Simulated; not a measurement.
# Pb²⁺ in [Hg]: an all-electron calculation

Wanted: eigenvalues, radial structure and energy terms of the lead ion Pb2+.

Method: scalar-relativistic Kohn-Sham, exchange-only PBE, spin-polarised, spherical densities, finite nucleus. Code: a radial shooting solver on a logarithmic mesh, Libxc functionals.

## 1. What is computed

| Quantity | Value |
| --- | --- |
| element | lead (Z = 82) |
| charge | +2 |
| electrons | 80 |
| configuration | [Hg] |
| nuclear rms radius | 5.5012 fm |

The outer shells:

Pb²⁺
```
[Xe] core
4f [↑↓][↑↓][↑↓][↑↓][↑↓][↑↓][↑↓]
5d [↑↓][↑↓][↑↓][↑↓][↑↓]
6s [↑↓]
```

## 2. The run

Settings of this run:

```text
Z 82
configuration [Hg]
relativity scalar-relativistic
functional pbe,
spin polarised
nucleus finite rms 5.5012 fm
c 137.035999084
```

Run with:

```bash
$ python run_ks.py task.json out
```

This one command runs every case of the session in turn.

**Question.** What will this run give?

The runs gave:

| quantity | value |
| --- | --- |
| total energy | -20870.3700 hartree |
| exchange-correlation share of it | 1.82 % |
| −T/E | 1.1297 |
| highest occupied level | 6s, -26.491 eV |
| most extended occupied level | 6s up, <r> = 2.20 bohr |
| radius at density 0.001 e/bohr³ | 3.72 bohr |
| maxima of the radial density | 4 |
| ionisation energy, NIST | 31.937 (exp.) eV |

The radial density shows 4 maxima for 6 occupied principal shells; where shells overlap, one shows as a shoulder or not at all. −T/E is 1.130: with relativity the kinetic term as defined here no longer equals −E. Minus the highest eigenvalue, 26.491 eV, is 83 % of the tabulated ionisation energy (31.937 eV); the potential of a semilocal functional falls off too fast, so its top eigenvalue is too shallow. 

**Sources of the measured values.**

NIST reports: ionisation energy of Pb²⁺ 31.9373 eV.

The run behind this took 0.25 s (wall time) on one thread (processor not recorded).
